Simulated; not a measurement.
# GaPNH (singlet): correlated methods under varied settings at distance Ga1–P2 = 3.233 Å

What do other methods and options give for GaPNH (singlet) at this geometry, and how long do they take?

Program: an electronic-structure code, Gaussian basis. Level of theory: the settings change from run to run. These are calculated values, not measurements.

23 further runs of the same task are left out: 2 for a known fault of the program, 19 that didn't finish, 2 set aside as unsound or not needed.

## (1) The system

The geometry derives from a PBE0/def2-TZVP stationary point (not a proven minimum). One bond is set to the value named and the two fragments are kept rigid. No spin-orbit coupling is included. The filled d shell of Ga may be among the frozen orbitals whatever the setting's name suggests; the logs give the count.

4 atoms, charge 0, spin multiplicity 1.

Atoms are counted from 1 here; the program's logs count them from 0.

Bond lengths: Ga1–H4 1.712 Å, P2–N3 1.484 Å.

As a file:

```mol
GaHNP
  3D, bonds by distance, orders not assigned

  4  2  0  0  0  0  0  0  0  0999 V2000
    0.0000   -0.3432    2.2287 Ga  0  0
   -0.0000   -0.5250   -0.9992 P   0  0
    0.0000   -0.1641   -2.4386 N   0  0
   -0.0000    1.0323    1.2091 H   0  0
  1  4  8  0
  2  3  8  0
M  END
```

## (2) MP2 on RHF/def2-SVP

in.yaml

```yaml
crystal:
  periodic: [false, false, false]
  atoms:
    - {symbol: Ga, position_ang: [0.000014, -0.343192, 2.228654]}
    - {symbol: P, position_ang: [-0.000006, -0.524951, -0.999232]}
    - {symbol: N, position_ang: [0.000031, -0.164131, -2.438556]}
    - {symbol: H, position_ang: [-0.000038, 1.032273, 1.209134]}
basis:
  gaussian: {orbitals: def2-SVP}
magnetization: {spin_polarized: false}
correlation: {method: mp2, electrons: all}
output: {forces: true}
```

The run is started by

```sh
dft run in.yaml --threads 1 --pin off --events-out ev --progress --plain --max-ram 2393MiB
```

Standard output:

```text
Functional definition: HF
  name "HF"
  cite "Fock, Z. Phys. 61, 126 (1930) doi:10.1007/BF01340294"
  parent pbe
  exchange = exact_x
  correlation = 0
672 factors; integrals over basis functions are off by at most 1.3e-3 eV
mean field evaluation 1: about -63086.5252 eV, gradient 3.7e1 eV
mean field evaluation 2: about -63086.5284 eV, gradient 3.7e1 eV
mean field evaluation 4: about -63090.2669 eV, gradient 2.8e0 eV
mean field evaluation 8: about -63090.3386 eV, gradient 2.0e-1 eV
mean field -63090.33899720 eV, -2318.5271939794 hartree, gradient 1.7e-6 eV, S^2 0.000000; 0 other end points of the search recorded, 0 dependent functions left out; unrestricted orbitals would lower it
mean field evaluation 16: about -63090.6252 eV, gradient 1.8e-1 eV
reference -63090.33899720 eV, -2318.5271939794 hartree; 27, 27 occupied and 42, 42 virtual orbitals, 672 factors
second order -14.64966777 eV of doubles, -0.00000000 eV of singles
the calculation of the forces begins
Total energy: -63104.98866497 eV, -2319.0655593399 hartree
Atom 0 at     0.000014    -0.343192     2.228654 Å, force    -0.000018     0.474488    -0.270949 eV/Å
Atom 1 at    -0.000006    -0.524951    -0.999232 Å, force    -0.000066    -0.835137     2.450027 eV/Å
Atom 2 at     0.000031    -0.164131    -2.438556 Å, force     0.000069     0.697240    -2.697487 eV/Å
Atom 3 at    -0.000038     1.032273     1.209134 Å, force     0.000016    -0.336591     0.518409 eV/Å
Dipole moment:    -0.000011    -0.117768     0.558000 e Å
```

Run time: 1.4 s. Hardware: 1 thread of Intel Xeon 6975P-C, shared host.

## (3) CISD/6-31G*

in.yaml, as its differences from that of step 2:

```diff
@@ -8,5 +8,4 @@
 basis:
-  gaussian: {orbitals: def2-SVP}
-magnetization: {spin_polarized: false}
-correlation: {method: mp2, electrons: all}
-output: {forces: true}
+  gaussian: {orbitals: "6-31G*"}
+correlation: {active_space: {ras: {orbitals: [7, 0, 44], electrons: 14, max_holes: 2, max_particles: 2}, fixed_orbitals: true}}
+scf: {lower_state_search: full}
```

The command is unchanged.

Standard output:

```text
Functional definition: HF
  name "HF"
  cite "Fock, Z. Phys. 61, 126 (1930) doi:10.1007/BF01340294"
  parent pbe
  exchange = exact_x
  correlation = 0
646 factors; integrals over basis functions are off by at most 1.2e-3 eV
mean field evaluation 1: about -63089.5322 eV, gradient 3.6e1 eV
mean field evaluation 2: about -63089.5629 eV, gradient 3.6e1 eV
mean field evaluation 4: about -63093.1902 eV, gradient 2.8e0 eV
mean field evaluation 8: about -63093.2669 eV, gradient 1.7e-1 eV
mean field -63093.26714475 eV, -2318.6348014170 hartree, gradient 3.7e-6 eV, S^2 0.000000; 0 other end points of the search recorded, 0 dependent functions left out
reference -63093.26714475 eV, -2318.6348014170 hartree; 27, 27 occupied and 44, 44 virtual orbitals, 646 factors
state -63101.70589621 eV, -2318.9449198131 hartree
Total energy: -63101.70589621 eV, -2318.9449198131 hartree
```

Run time: 2.9 s. Hardware: 1 thread of Intel Xeon 6975P-C, shared host.

From the report: 135,213 determinants.

## (4) CCSD(T) on UHF/cc-pVDZ

in.yaml

```yaml
crystal:
  periodic: [false, false, false]
  atoms:
    - {symbol: Ga, position_ang: [0.000014, -0.343192, 2.228654]}
    - {symbol: P, position_ang: [-0.000006, -0.524951, -0.999232]}
    - {symbol: N, position_ang: [0.000031, -0.164131, -2.438556]}
    - {symbol: H, position_ang: [-0.000038, 1.032273, 1.209134]}
basis:
  gaussian: {orbitals: cc-pVDZ}
magnetization: {spin_polarized: true, initial_magnetization: 0}
correlation: {method: ccsd_t, electrons: outside_noble_gas}
scf: {lower_state_search: off}
```

Same command.

Standard output:

```text
Functional definition: HF
  name "HF"
  cite "Fock, Z. Phys. 61, 126 (1930) doi:10.1007/BF01340294"
  parent pbe
  exchange = exact_x
  correlation = 0
these checks for a lower state are left out or cut short: stability, starts, cluster_reference, orbital_swaps, neighbouring_geometries, increment
696 factors; integrals over basis functions are off by at most 1.0e-3 eV
mean field evaluation 1: about -63096.8565 eV, gradient 2.5e1 eV
mean field evaluation 2: about -63096.9175 eV, gradient 2.5e1 eV
mean field evaluation 4: about -63100.4884 eV, gradient 2.0e0 eV
mean field evaluation 8: about -63100.5654 eV, gradient 1.8e-3 eV
mean field -63100.56544900 eV, -2318.9030091514 hartree, gradient 7.3e-6 eV, S^2 0.000000; 0 other end points of the search recorded, 0 dependent functions left out
20 core orbitals not correlated: weight in the atoms' cores, before any rotation towards them, 1.000 or more for the frozen orbitals, at most 0.000 for the correlated occupied ones
reference -63100.56544900 eV, -2318.9030091514 hartree; 7, 7 occupied and 37, 37 virtual orbitals, 696 factors
second order -9.38294460 eV of doubles, -0.00000000 eV of singles
cycle   1  -9.24979668 eV  change    1.3e-1 eV  update   1.3e-1
cycle   2  -9.79075407 eV  change   -5.4e-1 eV  update   4.9e-2
cycle   3  -9.94584498 eV  change   -1.6e-1 eV  update   2.3e-2
cycle   4  -9.95172293 eV  change   -5.9e-3 eV  update   7.1e-3
cycle   5  -9.95657247 eV  change   -4.8e-3 eV  update   3.2e-3
cycle   6  -9.95642346 eV  change    1.5e-4 eV  update   8.7e-4
cycle   7  -9.95616117 eV  change    2.6e-4 eV  update   4.4e-4
cycle   8  -9.95640843 eV  change   -2.5e-4 eV  update   1.7e-4
cycle   9  -9.95645298 eV  change   -4.5e-5 eV  update   7.2e-5
cycle  10  -9.95641586 eV  change    3.7e-5 eV  update   3.4e-5
cycle  11  -9.95640486 eV  change    1.1e-5 eV  update   1.7e-5
perturbative correction -0.47747555 eV, -0.0175469027 hartree
Total energy: -63110.99932941 eV, -2319.2864471842 hartree
Checks for a lower state left out: stability, starts, cluster_reference, orbital_swaps, neighbouring_geometries, increment
```

Run time: 1.7 s. Hardware: 1 thread of Intel Xeon 6975P-C, shared host.

From the report: ⟨S²⟩ of the determinant 0.000 (pure singlet: 0.00); correlation -10.4339 eV; T1 0.018; largest double amplitude 0.11.

## (5) CISD/cc-pVDZ

in.yaml, as its differences from that of step 4:

```diff
@@ -9,4 +9,3 @@
   gaussian: {orbitals: cc-pVDZ}
-magnetization: {spin_polarized: true, initial_magnetization: 0}
-correlation: {method: ccsd_t, electrons: outside_noble_gas}
-scf: {lower_state_search: off}
+hamiltonian: {pseudopotentials: {relativity: none}}
+correlation: {active_space: {ras: {orbitals: [7, 0, 37], electrons: 14, max_holes: 2, max_particles: 2}, fixed_orbitals: true}}
```

Same command.

Standard output:

```text
Functional definition: HF
  name "HF"
  cite "Fock, Z. Phys. 61, 126 (1930) doi:10.1007/BF01340294"
  parent pbe
  exchange = exact_x
  correlation = 0
696 factors; integrals over basis functions are off by at most 1.0e-3 eV
mean field evaluation 1: about -63096.8565 eV, gradient 3.6e1 eV
mean field evaluation 2: about -63096.9175 eV, gradient 3.6e1 eV
mean field evaluation 4: about -63100.4884 eV, gradient 2.8e0 eV
mean field evaluation 8: about -63100.5652 eV, gradient 1.2e-1 eV
mean field -63100.56544900 eV, -2318.9030091514 hartree, gradient 4.5e-6 eV, S^2 0.000000; 0 other end points of the search recorded, 0 dependent functions left out
reference -63100.56544900 eV, -2318.9030091514 hartree; 27, 27 occupied and 37, 37 virtual orbitals, 696 factors
state -63109.24274908 eV, -2319.2218940475 hartree
Total energy: -63109.24274908 eV, -2319.2218940475 hartree
```

It took 1.7 s on 1 thread of Intel Xeon 6975P-C, shared host.

From the report: 95,572 determinants.

## (6) CISD/6-31G

in.yaml

```yaml
crystal:
  periodic: [false, false, false]
  atoms:
    - {symbol: Ga, position_ang: [0.000014, -0.343192, 2.228654]}
    - {symbol: P, position_ang: [-0.000006, -0.524951, -0.999232]}
    - {symbol: N, position_ang: [0.000031, -0.164131, -2.438556]}
    - {symbol: H, position_ang: [-0.000038, 1.032273, 1.209134]}
basis:
  gaussian: {orbitals: 6-31G}
correlation: {active_space: {ras: {orbitals: [12, 0, 26], electrons: 24, max_holes: 2, max_particles: 2}, fixed_orbitals: true}}
accuracy: high
output: {forces: true}
```

Same command.

Standard output:

```text
Functional definition: HF
  name "HF"
  cite "Fock, Z. Phys. 61, 126 (1930) doi:10.1007/BF01340294"
  parent pbe
  exchange = exact_x
  correlation = 0
989 factors; integrals over basis functions are off by at most 2.1e-8 eV
mean field evaluation 1: about -63086.0171 eV, gradient 3.5e1 eV
mean field evaluation 2: about -63086.0935 eV, gradient 3.5e1 eV
mean field evaluation 4: about -63089.5900 eV, gradient 2.5e0 eV
mean field evaluation 8: about -63089.6608 eV, gradient 1.7e-1 eV
mean field -63089.66113359 eV, -2318.5022829513 hartree, gradient 6.2e-8 eV, S^2 0.000000; 0 other end points of the search recorded, 0 dependent functions left out
reference -63089.66113359 eV, -2318.5022829513 hartree; 27, 27 occupied and 26, 26 virtual orbitals, 989 factors
state -63099.20353907 eV, -2318.8529598847 hartree
the calculation of the forces begins
mean field evaluation 16: about -63089.6611 eV, gradient 6.2e-8 eV
Total energy: -63099.20353907 eV, -2318.8529598847 hartree
Atom 0 at     0.000014    -0.343192     2.228654 Å, force    -0.000004     0.062465     0.069944 eV/Å
Atom 1 at    -0.000006    -0.524951    -0.999232 Å, force    -0.000099    -1.239329     3.816350 eV/Å
Atom 2 at     0.000031    -0.164131    -2.438556 Å, force     0.000102     1.072668    -4.118117 eV/Å
Atom 3 at    -0.000038     1.032273     1.209134 Å, force     0.000001     0.104195     0.231823 eV/Å
Dipole moment:    -0.000013    -0.121703     0.596022 e Å
```

Wall time 8 s (1 thread of Intel Xeon 6975P-C, shared host).

From the report: 140,869 determinants.

(Continued in part 2 of 2.)
